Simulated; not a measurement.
# TiMoS4: what a guessed cell relaxes into

Aim: relax a trial structure of TiMoS4 and see where it ends.

Method: DFT PBE, scalar-relativistic, plane waves, PAW.

**1. Starting point**

Symmetry: F-43m, No. 216, cubic system. The conventional cell has a = 8.292 Å, b = 8.292 Å, c = 8.292 Å, α = 90.00°, β = 90.00°, γ = 90.00°. Ti (site symmetry -43m) has 12 S at 3.44 Å and 4 Mo at 3.59 Å as nearest neighbours. Mo (site symmetry -43m) has 12 S at 3.44 Å and 4 Ti at 3.59 Å as nearest neighbours. Around S (site symmetry 3m) lie 6 S at 2.93 Å and 3 Ti at 3.44 Å and 3 Mo at 3.44 Å.

As a file:

```
CELL_PARAMETERS angstrom
0.00000 4.14607 4.14607
4.14607 0.00000 4.14607
4.14607 4.14607 0.00000
ATOMIC_POSITIONS crystal
Ti 0.00000 0.00000 0.00000
Mo 0.75000 0.75000 0.75000
S 0.87514 0.37495 0.37495
S 0.37495 0.37495 0.37495
S 0.37495 0.87514 0.37495
S 0.37495 0.37495 0.87514
```

The cell is invented: species swapped into a database cell of CaLaAl4 (F-43m, No. 216), with Mo on the Ca sites, Ti on the La sites and S on the Al sites. Its size is a rough estimate.

**2. A first look at the guess**

File input.yaml:

```yaml
crystal:
  lattice:
    - [0.0, 4.14607152, 4.14607152]
    - [4.14607152, 0.0, 4.14607152]
    - [4.14607152, 4.14607152, 0.0]
  atoms:
    - { symbol: Ti, position: [0.0, 0.0, 0.0], spin: 1.0 }
    - { symbol: Mo, position: [0.75, 0.75, 0.75], spin: 1.0 }
    - { symbol: S, position: [0.87513903, 0.37495366, 0.37495366] }
    - { symbol: S, position: [0.37495366, 0.37495366, 0.37495366] }
    - { symbol: S, position: [0.37495366, 0.87513903, 0.37495366] }
    - { symbol: S, position: [0.37495366, 0.37495366, 0.87513903] }
basis:
  ecutwfc: 420
kpoints:
  mp_grid: { grid: [4, 4, 4] }
hamiltonian:
  xc: pbe
scf:
  occupations: { method: gaussian, width: 0.1 }
  lower_state_search: "off"
output:
  forces: true
  stress: true
  eigenvalues: true
  populations: true
magnetization:
  spin_polarized: true
```

The run is started by

```bash
$ dft run input.yaml --threads 1 --pin off --max-ram 2560MiB --backend cpu --events-out ev --progress --plain --runs-dir out
```

Output:

```text
Warning: RAYON_NUM_THREADS=1 ignored (pool sized by the plan → 1); use --threads N
Engine: dft, aarch64-unknown-linux-gnu
Pseudopotentials: kind: paw
Pseudopotential: Ti, paw, valence charge 12, recommended cutoff 420 eV (normal), Ti.paw
Pseudopotential: Mo, paw, valence charge 14, recommended cutoff 420 eV (normal), Mo.paw
Pseudopotential: S, paw, valence charge 6, recommended cutoff 420 eV (normal), S.paw
Functional definition: PBE
  parameter kappa = 0.804
  parameter beta = 0.06672455060314922
  exchange = pbe_x(kappa = kappa, mu = beta*pi^2/3)
  correlation = pbe_c(beta = beta)
Crystal: 6 atoms, lattice volume = 142.541 Å³
Basis set: ecut = 420 eV, 2733 PW (Γ), exchange–correlation on 80×80×80 points (8 copies of the dense FFT grid, shifted against one another)
Bands: 32, of which v1, the nominal top of the filled ones, is band 25 counted from 1 (24 counted from 0)
Symmetry: 24 space group operations
Space group: F-43m (ITA 216), of the structure as read, at distance tolerance 5.2e-5 Å
Magnetic group: BNS 216.74 (UNI 1576), of the structure as read, at distance tolerance 5.2e-5 Å
k-points: 8 of 64 (time reversal used)
Non-local potential: Ti, projectors of the file, l = 0: 3, l = 1: 2, l = 2: 3, l = 3: 1
Non-local potential: Mo, projectors of the file, l = 0: 3, l = 1: 2, l = 2: 2, l = 3: 1
Non-local potential: S, projectors of the file, l = 0: 2, l = 1: 2, l = 2: 2
PAW form: soft (Blöchl's): semilocal exchange-correlation on the pseudo side does not see the compensation charge
PAW one-centre angular grid: Ti, 590 points (default); XC on 64 Gauss nodes
PAW one-centre angular grid: Mo, 590 points (default); XC on 64 Gauss nodes
PAW one-centre angular grid: S, 110 points (default); XC on 64 Gauss nodes
Initial density: superposition of atomic densities (chi_scale 0.1, normalization cell, long waves kept (reshape's long-wave potential 0.01 eV rms))
Starting moments: Σ|m| = 2 μB on 2 of 6 sites
Initial wavefunctions: pseudopotential atomic-orbital guess
Functional: x = pbe(κ = 0.804, μ = 0.2195149727645171), c = pbe(β = 0.06672455060314922)
SCF iter   1: F=—  HF=-11067.955238 eV  |F-HF|=—  |Δ(HF+E_count)|=         —  Δρ=1.60e-1 (↑1.60e-1 ↓1.47e-1)  dr2=3.03e2  dr2_m=4.35e-1  M=1.258 μB ∫|m|=1.259 μB  β_m=0.30  ethr=3.10e-3  ⟨swp⟩=5.2  Hψ=1943  notcnv=0
preconditioner: auto → Kerker (q_TF=auto, 2.291 Å⁻¹)  [metal: Δε(μ)=0.027 eV  Ē_g=5.671 eV  σ=0.100 eV  W_gap=0.15  n_scr=26 (ndim 8)  ℏωp=18.1 eV  f_vac=0.000  D(μ)=11.60/eV (n_scr^D=136)]
spin=Collinear: Kerker preconditioning applied to the charge; magnetization (m = ρ↑ − ρ↓) channel mixes plain (no charge-response kernel on spin).
SCF iter   2: F=—  HF=-11068.435449 eV  |F-HF|=—  |Δ(HF+E_count)|=   4.80e-1  Δρ=1.03e-1 (↑1.03e-1 ↓5.95e-2)  dr2=6.78e1  dr2_m=6.96e-1  M=1.605 μB ∫|m|=1.611 μB  β_m=0.30  ethr=3.10e-3  ⟨swp⟩=4.6  Hψ=1585  notcnv=0  defer=21
SCF iter   3: F=—  HF=-11060.669581 eV  |F-HF|=—  |Δ(HF+E_count)|=    7.77e0  Δρ=7.22e-2 (↑7.22e-2 ↓4.79e-2)  dr2=3.86e1  dr2_m=4.65e-1  M=2.154 μB ∫|m|=2.154 μB  β_m=0.30  ethr=3.10e-3  ⟨swp⟩=4.1  Hψ=1153  notcnv=0  defer=16
SCF iter   4: F=—  HF=-11059.689190 eV  |F-HF|=—  |Δ(HF+E_count)|=   9.80e-1  Δρ=6.62e-2 (↑6.62e-2 ↓4.85e-2)  dr2=3.43e1  dr2_m=4.47e-1  M=2.681 μB ∫|m|=2.683 μB  β_m=0.30  ethr=3.10e-3  ⟨swp⟩=3.1  Hψ=695  notcnv=0  defer=13
SCF iter   5: F=—  HF=-11054.543088 eV  |F-HF|=—  |Δ(HF+E_count)|=    5.15e0  Δρ=2.15e-2 (↑1.35e-2 ↓2.15e-2)  dr2=4.16e0  dr2_m=3.60e-2  M=2.410 μB ∫|m|=2.423 μB  β_m=0.30  ethr=3.10e-3  ⟨swp⟩=3.9  Hψ=1705  notcnv=0  defer=12
SCF iter   6: F=—  HF=-11063.705830 eV  |F-HF|=—  |Δ(HF+E_count)|=    9.16e0  Δρ=1.74e-1 (↑1.64e-1 ↓1.74e-1)  dr2=3.31e2  dr2_m=1.29e-1  M=1.106 μB ∫|m|=1.547 μB  β_m=0.30  ethr=3.10e-3  ⟨swp⟩=3.9  Hψ=1702  notcnv=0  defer=7
SCF iter   7: F=—  HF=-11057.793501 eV  |F-HF|=—  |Δ(HF+E_count)|=    5.91e0  Δρ=6.46e-2 (↑6.46e-2 ↓4.45e-2)  dr2=3.93e1  dr2_m=2.20e-1  M=2.537 μB ∫|m|=2.541 μB  β_m=0.30  ethr=3.10e-3  ⟨swp⟩=5.0  Hψ=1312  notcnv=0  defer=22
SCF iter   8: F=—  HF=-11055.661367 eV  |F-HF|=—  |Δ(HF+E_count)|=    2.13e0  Δρ=4.90e-2 (↑4.90e-2 ↓3.23e-2)  dr2=1.79e1  dr2_m=3.74e-1  M=3.083 μB ∫|m|=3.098 μB  β_m=0.30  ethr=3.10e-3  ⟨swp⟩=3.6  Hψ=825  notcnv=0  defer=12
SCF iter   9: F=—  HF=-11055.055850 eV  |F-HF|=—  |Δ(HF+E_count)|=   6.06e-1  Δρ=3.56e-2 (↑3.56e-2 ↓2.84e-2)  dr2=9.73e0  dr2_m=2.86e-1  M=3.352 μB ∫|m|=3.367 μB  β_m=0.30  ethr=3.10e-3  ⟨swp⟩=4.1  Hψ=929  notcnv=0  defer=12
SCF iter  10: F=—  HF=-11054.678558 eV  |F-HF|=—  |Δ(HF+E_count)|=   3.77e-1  Δρ=2.30e-2 (↑2.30e-2 ↓1.14e-2)  dr2=1.69e0  dr2_m=2.21e-1  M=3.238 μB ∫|m|=3.573 μB  β_m=0.30  ethr=3.10e-3  ⟨swp⟩=3.2  Hψ=823  notcnv=0  defer=14
SCF iter  11: F=—  HF=-11054.711076 eV  |F-HF|=—  |Δ(HF+E_count)|=   3.25e-2  Δρ=1.86e-2 (↑7.22e-3 ↓1.86e-2)  dr2=6.46e-1  dr2_m=1.91e-1  M=2.838 μB ∫|m|=3.693 μB  β_m=0.30  ethr=3.10e-3  ⟨swp⟩=2.9  Hψ=747  notcnv=0  defer=13
SCF iter  12: F=—  HF=-11055.100870 eV  |F-HF|=—  |Δ(HF+E_count)|=   3.90e-1  Δρ=3.26e-2 (↑3.26e-2 ↓2.25e-2)  dr2=7.45e0  dr2_m=2.32e-1  M=3.772 μB ∫|m|=4.176 μB  β_m=1.00  ethr=1.29e-3  ⟨swp⟩=3.9  Hψ=883  notcnv=0  defer=12
SCF iter  13: F=—  HF=-11054.915948 eV  |F-HF|=—  |Δ(HF+E_count)|=   1.85e-1  Δρ=1.48e-2 (↑1.48e-2 ↓7.22e-3)  dr2=3.48e-1  dr2_m=1.43e-1  M=3.502 μB ∫|m|=4.785 μB  β_m=1.00  ethr=1.29e-3  ⟨swp⟩=3.4  Hψ=870  notcnv=0  defer=11
SCF iter  14: F=—  HF=-11055.012524 eV  |F-HF|=—  |Δ(HF+E_count)|=   9.66e-2  Δρ=1.87e-2 (↑8.00e-3 ↓1.87e-2)  dr2=4.16e-1  dr2_m=2.24e-1  M=2.710 μB ∫|m|=5.266 μB  β_m=1.00  ethr=6.97e-4  ⟨swp⟩=3.1  Hψ=698  notcnv=0  defer=11
SCF iter  15: F=—  HF=-11055.083102 eV  |F-HF|=—  |Δ(HF+E_count)|=   7.06e-2  Δρ=1.34e-2 (↑3.04e-3 ↓1.34e-2)  dr2=4.01e-1  dr2_m=7.64e-2  M=2.312 μB ∫|m|=5.621 μB  β_m=0.30  ethr=6.97e-4  ⟨swp⟩=3.2  Hψ=760  notcnv=0  defer=12
Mixer restart at iter 15: flushing history
spin-set hold released at iteration 15 (site moments' squared step at or under half its running peak, from the soft ceiling on): the magnetisation degrees of freedom join the quasi-Newton model from the next iteration; the mixer history was flushed
SCF iter  16: F=—  HF=-11055.180300 eV  |F-HF|=—  |Δ(HF+E_count)|=   9.72e-2  Δρ=7.30e-3 (↑7.30e-3 ↓7.22e-3)  dr2=5.27e-1  dr2_m=1.10e-2  M=2.871 μB ∫|m|=5.589 μB  β_m=0.28  ethr=6.97e-4  ⟨swp⟩=2.9  Hψ=757  notcnv=0  defer=14
SCF iter  17: F=—  HF=-11055.199057 eV  |F-HF|=—  |Δ(HF+E_count)|=   1.88e-2  Δρ=1.32e-2 (↑3.41e-3 ↓1.32e-2)  dr2=3.60e-1  dr2_m=7.88e-2  M=2.215 μB ∫|m|=5.738 μB  β_m=0.13  ethr=6.97e-4  ⟨swp⟩=2.8  Hψ=725  notcnv=0  defer=14
SCF iter  18: F=—  HF=-11055.230966 eV  |F-HF|=—  |Δ(HF+E_count)|=   3.19e-2  Δρ=5.19e-3 (↑3.09e-3 ↓5.19e-3)  dr2=1.49e-2  dr2_m=2.08e-2  M=2.394 μB ∫|m|=5.768 μB  β_m=0.27  ethr=6.97e-4  ⟨swp⟩=3.0  Hψ=683  notcnv=0  defer=14
SCF iter  19: F=—  HF=-11055.267440 eV  |F-HF|=—  |Δ(HF+E_count)|=   3.65e-2  Δρ=2.15e-3 (↑1.33e-3 ↓2.15e-3)  dr2=2.96e-3  dr2_m=3.58e-3  M=2.345 μB ∫|m|=5.896 μB  β_m=0.43  ethr=2.99e-5  ⟨swp⟩=2.9  Hψ=1052  notcnv=0  defer=14
SCF iter  20: F=—  HF=-11055.269890 eV  |F-HF|=—  |Δ(HF+E_count)|=   2.45e-3  Δρ=4.65e-4 (↑4.65e-4 ↓4.21e-4)  dr2=1.47e-3  dr2_m=6.38e-5  M=2.360 μB ∫|m|=5.928 μB  β_m=0.57  ethr=5.92e-6  ⟨swp⟩=2.2  Hψ=872  notcnv=0  defer=14
SCF iter  21: F=—  HF=-11055.270039 eV  |F-HF|=—  |Δ(HF+E_count)|=   1.49e-4  Δρ=2.08e-4 (↑2.02e-4 ↓2.08e-4)  dr2=3.25e-4  dr2_m=1.61e-5  M=2.350 μB ∫|m|=5.941 μB  β_m=0.78  ethr=2.94e-6  ⟨swp⟩=1.5  Hψ=552  notcnv=0  defer=15
SCF iter  22: F=—  HF=-11055.270083 eV  |F-HF|=—  |Δ(HF+E_count)|=   4.41e-5  Δρ=8.77e-5 (↑3.98e-5 ↓8.77e-5)  dr2=1.27e-5  dr2_m=4.63e-6  M=2.341 μB ∫|m|=5.951 μB  β_m=0.79  ethr=6.50e-7  ⟨swp⟩=2.1  Hψ=668  notcnv=0  defer=15
SCF iter  23: F=—  HF=-11055.270078 eV  |F-HF|=—  |Δ(HF+E_count)|=   5.00e-6  Δρ=1.95e-5 (↑1.03e-5 ↓1.95e-5)  dr2=1.57e-6  dr2_m=1.09e-7  M=2.339 μB ∫|m|=5.951 μB  β_m=0.90  ethr=2.53e-8  ⟨swp⟩=2.1  Hψ=648  notcnv=0  defer=15
SCF iter  24: F=—  HF=-11055.270078 eV  |F-HF|=—  |Δ(HF+E_count)|=   1.31e-7  Δρ=6.96e-6 (↑2.20e-6 ↓6.96e-6)  dr2=2.10e-7  dr2_m=1.46e-8  M=2.340 μB ∫|m|=5.951 μB  β_m=0.95  ethr=3.14e-9  ⟨swp⟩=2.3  Hψ=618  notcnv=0  defer=16
iter 25 met the thresholds in force, and the SCF goes on: an eigenvalue changes by 1.18 meV, over its tolerance of 0.50 meV (output.eigenvalues, Limitations)
SCF iter  25: F=-11055.270078 eV  HF=-11055.270078 eV  |F-HF|=5.09e-8  |Δ(HF+E_count)|=   7.72e-8  Δρ=2.76e-6 (↑1.61e-6 ↓2.76e-6)  dr2=5.48e-8  dr2_m=1.34e-9  M=2.340 μB ∫|m|=5.951 μB  β_m=0.78  ethr=2.00e-10  ⟨swp⟩=8.6  Hψ=1995  notcnv=0
SCF iter  26: F=-11055.270078 eV  HF=-11055.270078 eV  |F-HF|=1.64e-10  |Δ(HF+E_count)|=   1.49e-9  Δρ=3.41e-7 (↑3.41e-7 ↓2.83e-7)  dr2=2.78e-10  dr2_m=8.88e-11  M=2.340 μB ∫|m|=5.951 μB  ethr=1.10e-10  ⟨swp⟩=1.6  Hψ=1120  notcnv=0
SCF 1 converged in 26 iterations: F = -11055.270078 eV  dr2 = 2.78e-10
SCF converged after 26 iterations
an eigenvalue changed by more than its tolerance at an iteration that met the thresholds in force, so the SCF went on 1 time: the last check found none over its tolerance
Magnetization: 2.3400 μB (26.1700 up, 23.8300 down)
Absolute magnetization: 5.9507 μB (∫|ρ↑−ρ↓|, with the PAW one-centre terms)
Spin contamination: 1.8819 ħ² per cell (⟨S²⟩ above its minimum at these occupations)
Per-site moments (μB) at R_I (Å): [(-1.7014584119383003, 1.418020351509486), (3.633631049756647, 1.4181159396122451), (0.031647758163296257, 1.20888420796724), (0.03164775816329618, 1.20888420796724), (0.03164775816329607, 1.20888420796724), (0.03164775816329642, 1.20888420796724)]
Free energy (F): -11055.270078 eV
Harris-Foulkes:  -11055.270078 eV  (|F-HF|=1.64e-10)
Internal energy: -11055.226802 eV  (E = F + TS)
E sigma→0 (E₀):  -11055.248440 eV
Entropy (-TS):   -0.043276 eV (-7.213 meV/atom)
Fermi energy:    6.921560 eV
--- Per-component energies (eV) ---
  E_band       = -457.533364
  E_kinetic    = 1110.364729
  E_local      = -2882.582177  (includes V_loc(G=0)·N_el)
  E_nonlocal   = 279.211331
  E_hartree    = 1026.431340
  E_xc         = -652.713704
  E_vxc        = -678.214202  (∫ρ·V_xc dr)
  E_paw        = -6653.132428  (= ΣΔE_a)
  E_vpaw       = -339.176203  (= ΣTr[D̂ρ^β])
  E_aug_tail   = 0.000170  (compensation charges beyond the density's cutoff)
  E_ewald      = -3282.806063
  E_smearing   = -0.043276  (= −TS)
  E_closure    = -0.000000  (closes the sum)
  Σ components = -11055.270078   (vs F -11055.270078, Δ=0.00e0)
--- Forces (eV/Å), atoms counted from 1 ---
  atom   1  Ti     0.00000000     0.00000000     0.00000000
  atom   2  Mo    -0.00000000     0.00000000     0.00000000
  atom   3  S     -0.00166709     0.00166709     0.00166709
  atom   4  S     -0.00166709    -0.00166709    -0.00166709
  atom   5  S      0.00166709    -0.00166709     0.00166709
  atom   6  S      0.00166709     0.00166709    -0.00166709
  max |Σ_I F_I| component: 2.65e-17 eV/Å
--- Stress (GPa, compression-positive) ---
      -11.457342      -0.000000       0.000000
        0.000000     -11.457342      -0.000000
        0.000000      -0.000000     -11.457342
  P = ⅓ Tr σ = -11.4573 GPa (-114.573 kbar)
--- Band table (eV; the first three rows and the last of 16) ---
  k-point 0 ↑: bands = ["-54.7033", "-49.7437", "-28.9067", "-28.9067", "-28.9067", "-26.0062", "-26.0062", "-26.0062", "-7.3017", "-4.6034", "-4.6034", "-4.6034", "0.7341", "2.3633", "2.3633", "2.3633", "3.1351", "3.1351", "5.6864", "6.0346", "6.0346", "6.0346", "6.7750", "6.7750", "7.3377", "7.3377", "7.3377", "8.1540", "8.1540", "8.1540", "8.5860", "8.5860"]
  k-point 1 ↑: bands = ["-54.7033", "-49.7437", "-28.9068", "-28.9067", "-28.9067", "-26.0063", "-26.0062", "-26.0062", "-7.0928", "-5.0741", "-4.6298", "-4.6298", "1.2718", "2.4624", "2.6096", "2.6096", "3.3893", "3.3893", "5.6293", "5.6293", "5.7988", "6.3243", "6.5885", "6.5885", "6.8306", "6.8306", "7.1443", "7.3554", "8.0893", "8.0893", "8.3229", "8.4733"]
  k-point 2 ↑: bands = ["-54.7033", "-49.7437", "-28.9068", "-28.9068", "-28.9068", "-26.0064", "-26.0062", "-26.0062", "-6.7700", "-5.6188", "-4.6556", "-4.6556", "1.4717", "2.8086", "2.8086", "3.5365", "4.1968", "4.1968", "4.6247", "4.6247", "4.8994", "5.6069", "6.2766", "6.2766", "6.6283", "6.6283", "7.3679", "7.3732", "7.9420", "7.9420", "8.6093", "8.6093"]
  k-point 7 ↓: bands = ["-52.4693", "-51.2661", "-27.5253", "-27.5253", "-27.5251", "-26.4156", "-26.4153", "-26.4153", "-6.1901", "-6.1817", "-4.6791", "-4.6778", "2.7760", "2.8235", "2.8558", "2.9105", "4.3956", "4.4509", "4.7027", "4.7350", "6.0563", "6.2233", "6.7163", "6.7250", "6.8146", "7.0067", "7.3377", "7.5026", "7.6230", "8.3456", "8.3532", "8.8958"]
--- Löwdin populations: 6 sites ---
  site symbol       q [e]    m [muB]
     0     Ti     11.1424    -1.9100
     1     Mo     13.5171     4.0711
     2      S      6.2582     0.0394
     3      S      6.2582     0.0394
     4      S      6.2582     0.0394
     5      S      6.2582     0.0394
  spilling = 0.006157 (of n_electrons = 50.000000)
```

Run time: 19 s. Hardware: 1 thread of Arm Neoverse V1, shared host; peak memory 0.39 GiB.

Site by site:

```
atom  moment in the atom's sphere (μB)  Löwdin electrons
 Ti1                             -1.70             11.14
 Mo2                              3.63             13.52
  S3                              0.03              6.26
  S4                              0.03              6.26
  S5                              0.03              6.26
  S6                              0.03              6.26
```

The Löwdin counts miss 0.31 of the 50 electrons, which the atomic orbitals do not span, so they are no charges.

From the probe: pressure -11.5 GPa, largest force 0.00 eV/Å, gap on this mesh none (metal). A guess like this is first relaxed loosely on the coarse mesh.

(Continued in part 2 of 3.)
